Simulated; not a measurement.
# Co: spin spirals, part 2 of 2

Aim: the energy of flat spin spirals in Co along Γ to M, by the generalised Bloch theorem, without spin-orbit coupling. The runs shown use PAW.

DFT LDA; a database cell (COD). Earlier steps stand in the parts before.

**6. Spiral at 0.5 of the way from Γ to M, PAW**

Input file input.yaml:

```yaml
crystal:
  lattice:
    - [2.5074, 0.0, 0.0]
    - [-1.2537, 2.1714720974, 0.0]
    - [0.0, 0.0, 4.0699]
  atoms:
    - { symbol: Co, position: [0.3333333333, 0.6666666667, 0.25], spin: 1.6, spin_axis: [1.0, 0.0, 0.0] }
    - { symbol: Co, position: [0.6666666667, 0.3333333333, 0.75], spin: 1.6, spin_axis: [1.0, 0.0, 0.0] }
magnetization:
  noncollinear: true
  spin_spiral: { q: [0.25, 0.0, 0.0] }
kpoints:
  mp_grid: { grid: [12, 12, 7], shift: [0.5, 0.0, 0.0] }
scf:
  occupations: { method: fermi_dirac, width: 0.08 }
  lower_state_search: "off"
hamiltonian:
  xc: lda
  pseudopotentials: { kind: paw }
output:
  eigenvalues: false
```

On the command line:

```console
$ dft run input.yaml --threads 2 --pin off --max-ram 5120MiB --backend cpu --events-out ev --progress --plain --runs-dir out
```

The log of the run, shortened:

```text
settings of this run that can trade accuracy for cost: output.eigenvalues: false. Do not mix this run's numbers with those of runs without the same settings; the input reference describes each key
[...]
Pseudopotentials: kind: paw
Pseudopotential: Co, paw, valence charge 17, recommended cutoff 420 eV (normal)
Functional definition: SPW92
[...]
Crystal: 2 atoms, lattice volume = 22.160 Å³
Basis set: ecut = 420 eV, 415 PW (Γ)
Bands: 42, of which v1, the nominal top of the filled ones, is band 34 counted from 1 (33 counted from 0)
Symmetry: 4 space group operations
k-points: 168 of 1008
Spin spiral: q = (0.25, 0, 0) of the reciprocal vectors; moments are told in the frame that turns with it, a site's in that at the site
[...]
Starting moments: Σ|m| = 3.2 μB on 2 of 2 sites
[...]
SCF iter  19: F=-10125.211863 eV  HF=-10125.211863 eV  |F-HF|=7.77e-9  |Δ(HF+E_count)|=  4.71e-10  Δρ=7.86e-6  dr2=1.18e-8  dr2_m=3.72e-9  ethr=2.94e-10  |M|=2.62e0 ∫|m|=2.88e0 μB  |m|>n=0.0e0 m-floor=0.0e0 τ_xc=3.5e-18  ⟨swp⟩=2.0  Hψ=18081  notcnv=0
[...]
SCF converged after 19 iterations
Magnetization: |M| = 2.6178 μB,  M = (+2.6178, -0.0006, +0.0000) μB
Absolute magnetization: 2.8848 μB (∫|m|, with the PAW one-centre terms)
  site 0: m = (+1.3865, +0.1297, +0.0000) μB, |m| = 1.3925 μB  (R = 1.03 Å)
  site 1: m = (+1.3865, -0.1303, +0.0000) μB, |m| = 1.3926 μB  (R = 1.03 Å)
Free energy (F): -10125.211863 eV
[...]
E sigma→0 (E₀):  -10125.178056 eV
Entropy (-TS):   -0.067613 eV (-33.807 meV/atom)
Fermi energy:    17.814511 eV
[...]
settings of this run that can trade accuracy for cost: output.eigenvalues: false. Do not mix this run's numbers with those of runs without the same settings; the input reference describes each key
```

Wall time 45 s (2 threads of Arm Neoverse V1, shared host); peak memory 0.52 GiB.

In short: moment of the cell in the turning frame 2.62 μB; moments (x, y, z) Co1 (1.39, 0.13, 0.00), Co2 (1.39, -0.13, 0.00) μB.

**7. Spiral at 0.667 of the way from Γ to M, PAW**

input.yaml: that of step 6 with these lines changed.

```diff
@@ -10,5 +10,5 @@
   noncollinear: true
-  spin_spiral: { q: [0.25, 0.0, 0.0] }
+  spin_spiral: { q: [0.3333333333, 0.0, 0.0] }
 kpoints:
-  mp_grid: { grid: [12, 12, 7], shift: [0.5, 0.0, 0.0] }
+  mp_grid: { grid: [12, 12, 7] }
 scf:
```

On the command line:

```console
$ dft run input.yaml --threads 2 --pin off --max-ram 5120MiB --backend cpu --events-out ev --progress --plain --runs-dir out
```

The log of the run, shortened:

```text
settings of this run that can trade accuracy for cost: output.eigenvalues: false. Do not mix this run's numbers with those of runs without the same settings; the input reference describes each key
[...]
Pseudopotentials: kind: paw
Pseudopotential: Co, paw, valence charge 17, recommended cutoff 420 eV (normal)
Functional definition: SPW92
[...]
Crystal: 2 atoms, lattice volume = 22.160 Å³
Basis set: ecut = 420 eV, 415 PW (Γ)
Bands: 42, of which v1, the nominal top of the filled ones, is band 34 counted from 1 (33 counted from 0)
Symmetry: 4 space group operations
k-points: 172 of 1008
Spin spiral: q = (0.3333333333, 0, 0) of the reciprocal vectors; moments are told in the frame that turns with it, a site's in that at the site
[...]
Starting moments: Σ|m| = 3.2 μB on 2 of 2 sites
[...]
SCF iter  21: F=-10125.132635 eV  HF=-10125.132635 eV  |F-HF|=4.52e-8  |Δ(HF+E_count)|=   6.80e-9  Δρ=1.53e-5  dr2=5.03e-8  dr2_m=7.51e-9  ethr=2.94e-10  |M|=2.21e0 ∫|m|=2.52e0 μB  |m|>n=0.0e0 m-floor=0.0e0 τ_xc=3.2e-18  ⟨swp⟩=1.0  Hψ=15103  notcnv=0
[...]
SCF converged after 21 iterations
Magnetization: |M| = 2.2101 μB,  M = (+2.2101, +0.0012, +0.0000) μB
Absolute magnetization: 2.5191 μB (∫|m|, with the PAW one-centre terms)
  site 0: m = (+1.1891, +0.2862, +0.0000) μB, |m| = 1.2230 μB  (R = 1.03 Å)
  site 1: m = (+1.1894, -0.2849, +0.0000) μB, |m| = 1.2230 μB  (R = 1.03 Å)
Free energy (F): -10125.132635 eV
[...]
E sigma→0 (E₀):  -10125.091604 eV
Entropy (-TS):   -0.082062 eV (-41.031 meV/atom)
Fermi energy:    17.805534 eV
[...]
settings of this run that can trade accuracy for cost: output.eigenvalues: false. Do not mix this run's numbers with those of runs without the same settings; the input reference describes each key
```

Run time: 57 s. Hardware: 2 threads of Arm Neoverse V1, shared host; peak memory 0.53 GiB.

Result: moment of the cell in the turning frame 2.21 μB; moments (x, y, z) Co1 (1.19, 0.29, 0.00), Co2 (1.19, -0.28, 0.00) μB.

**8. Spiral at 0.833 of the way from Γ to M, PAW**

input.yaml: that of step 7 with these lines changed.

```diff
@@ -10,5 +10,5 @@
   noncollinear: true
-  spin_spiral: { q: [0.3333333333, 0.0, 0.0] }
+  spin_spiral: { q: [0.4166666667, 0.0, 0.0] }
 kpoints:
-  mp_grid: { grid: [12, 12, 7] }
+  mp_grid: { grid: [12, 12, 7], shift: [0.5, 0.0, 0.0] }
 scf:
```

On the command line:

```console
$ dft run input.yaml --threads 2 --pin off --max-ram 5120MiB --backend cpu --events-out ev --progress --plain --runs-dir out
```

The log of the run, shortened:

```text
settings of this run that can trade accuracy for cost: output.eigenvalues: false. Do not mix this run's numbers with those of runs without the same settings; the input reference describes each key
[...]
Pseudopotentials: kind: paw
Pseudopotential: Co, paw, valence charge 17, recommended cutoff 420 eV (normal)
Functional definition: SPW92
[...]
Crystal: 2 atoms, lattice volume = 22.160 Å³
Basis set: ecut = 420 eV, 415 PW (Γ)
Bands: 42, of which v1, the nominal top of the filled ones, is band 34 counted from 1 (33 counted from 0)
Symmetry: 4 space group operations
k-points: 168 of 1008
Spin spiral: q = (0.4166666667, 0, 0) of the reciprocal vectors; moments are told in the frame that turns with it, a site's in that at the site
[...]
Starting moments: Σ|m| = 3.2 μB on 2 of 2 sites
[...]
SCF iter  25: F=-10125.087003 eV  HF=-10125.087003 eV  |F-HF|=7.93e-9  |Δ(HF+E_count)|=   2.04e-8  Δρ=8.06e-6  dr2=1.04e-8  dr2_m=1.81e-9  ethr=2.94e-10  |M|=1.80e0 ∫|m|=2.19e0 μB  |m|>n=0.0e0 m-floor=0.0e0 τ_xc=2.5e-18  ⟨swp⟩=1.9  Hψ=19804  notcnv=0
[...]
SCF converged after 25 iterations
Magnetization: |M| = 1.8012 μB,  M = (+1.8012, +0.0034, +0.0000) μB
Absolute magnetization: 2.1869 μB (∫|m|, with the PAW one-centre terms)
  site 0: m = (+0.9846, +0.4139, +0.0000) μB, |m| = 1.0681 μB  (R = 1.03 Å)
  site 1: m = (+0.9863, -0.4102, +0.0000) μB, |m| = 1.0682 μB  (R = 1.03 Å)
Free energy (F): -10125.087003 eV
[...]
E sigma→0 (E₀):  -10125.039630 eV
Entropy (-TS):   -0.094745 eV (-47.373 meV/atom)
Fermi energy:    17.774020 eV
[...]
settings of this run that can trade accuracy for cost: output.eigenvalues: false. Do not mix this run's numbers with those of runs without the same settings; the input reference describes each key
```

Wall time 64 s (2 threads of Arm Neoverse V1, shared host); peak memory 0.53 GiB.

Result: moment of the cell in the turning frame 1.80 μB; moments (x, y, z) Co1 (0.98, 0.41, 0.00), Co2 (0.99, -0.41, 0.00) μB.

**9. Spiral at 1 of the way from Γ to M, PAW**

input.yaml: that of step 8 with these lines changed.

```diff
@@ -10,5 +10,5 @@
   noncollinear: true
-  spin_spiral: { q: [0.4166666667, 0.0, 0.0] }
+  spin_spiral: { q: [0.5, 0.0, 0.0] }
 kpoints:
-  mp_grid: { grid: [12, 12, 7], shift: [0.5, 0.0, 0.0] }
+  mp_grid: { grid: [12, 12, 7] }
 scf:
```

On the command line:

```console
$ dft run input.yaml --threads 2 --pin off --max-ram 5120MiB --backend cpu --events-out ev --progress --plain --runs-dir out
```

The log of the run, shortened:

```text
settings of this run that can trade accuracy for cost: output.eigenvalues: false. Do not mix this run's numbers with those of runs without the same settings; the input reference describes each key
[...]
Pseudopotentials: kind: paw
Pseudopotential: Co, paw, valence charge 17, recommended cutoff 420 eV (normal)
Functional definition: SPW92
[...]
Crystal: 2 atoms, lattice volume = 22.160 Å³
Basis set: ecut = 420 eV, 415 PW (Γ)
Bands: 42, of which v1, the nominal top of the filled ones, is band 34 counted from 1 (33 counted from 0)
Symmetry: 4 space group operations
k-points: 172 of 1008
Spin spiral: q = (0.5, 0, 0) of the reciprocal vectors; moments are told in the frame that turns with it, a site's in that at the site
[...]
Starting moments: Σ|m| = 3.2 μB on 2 of 2 sites
[...]
SCF iter  22: F=-10125.072896 eV  HF=-10125.072896 eV  |F-HF|=1.15e-8  |Δ(HF+E_count)|=   8.79e-9  Δρ=9.24e-6  dr2=1.40e-8  dr2_m=3.43e-9  ethr=2.94e-10  |M|=1.53e0 ∫|m|=2.01e0 μB  |m|>n=0.0e0 m-floor=0.0e0 τ_xc=2.0e-18  ⟨swp⟩=3.0  Hψ=19582  notcnv=0
[...]
SCF converged after 22 iterations
Magnetization: |M| = 1.5318 μB,  M = (+1.5318, -0.0035, +0.0000) μB
Absolute magnetization: 2.0129 μB (∫|m|, with the PAW one-centre terms)
  site 0: m = (+0.8551, +0.4910, +0.0000) μB, |m| = 0.9860 μB  (R = 1.03 Å)
  site 1: m = (+0.8529, -0.4949, +0.0000) μB, |m| = 0.9861 μB  (R = 1.03 Å)
Free energy (F): -10125.072896 eV
[...]
E sigma→0 (E₀):  -10125.022441 eV
Entropy (-TS):   -0.100911 eV (-50.456 meV/atom)
Fermi energy:    17.756039 eV
[...]
settings of this run that can trade accuracy for cost: output.eigenvalues: false. Do not mix this run's numbers with those of runs without the same settings; the input reference describes each key
```

It took 64 s on 2 threads of Arm Neoverse V1, shared host; peak memory 0.54 GiB.

In short: moment of the cell in the turning frame 1.53 μB; moments (x, y, z) Co1 (0.86, 0.49, 0.00), Co2 (0.85, -0.49, 0.00) μB.

**10. Side by side**

Free energies are per magnetic atom (2 in the cell), from each method's spiral at q = 0. Moments are those in the frame that turns with the spiral.

| run | method | energy from the method's reference (meV/magnetic atom) | total moment (μB) | largest site moment (μB) | cycles | time |
| --- | --- | --- | --- | --- | --- | --- |
| 0 of Γ–M, q = (0.000, 0.000, 0.000) | PAW | 0.0 | 3.19 | 1.65 | 11 | 14 s |
| 0.167 of Γ–M, q = (0.083, 0.000, 0.000) | PAW | 11.0 | 3.12 | 1.62 | 16 | 38 s |
| 0.333 of Γ–M, q = (0.167, 0.000, 0.000) | PAW | 45.1 | 2.94 | 1.54 | 17 | 43 s |
| 0.5 of Γ–M, q = (0.250, 0.000, 0.000) | PAW | 89.5 | 2.62 | 1.39 | 19 | 45 s |
| 0.667 of Γ–M, q = (0.333, 0.000, 0.000) | PAW | 129.1 | 2.21 | 1.22 | 21 | 57 s |
| 0.833 of Γ–M, q = (0.417, 0.000, 0.000) | PAW | 151.9 | 1.80 | 1.07 | 25 | 64 s |
| 1 of Γ–M, q = (0.500, 0.000, 0.000) | PAW | 159.0 | 1.53 | 0.99 | 22 | 64 s |

**11. Results**

The summary covers parts 1 to 2.

| quantity | value |
| --- | --- |
| lowest of the spirals run (PAW) | 0 of Γ–M, +0.0 meV |
| energy at 1 of Γ–M (PAW) | +159.0 meV |

**Reading.** By PAW the energy rises from q = 0 on, to +159.0 meV a magnetic atom at 1 of the way: along this line the ferromagnet is stable. The moment changes from 1.65 to 0.99 μB on the way, so a model of rigid moments is poor here. Other magnetic orders may lie lower; this is the state that the run reached. The k mesh (12×12×7) wasn't tested for convergence.
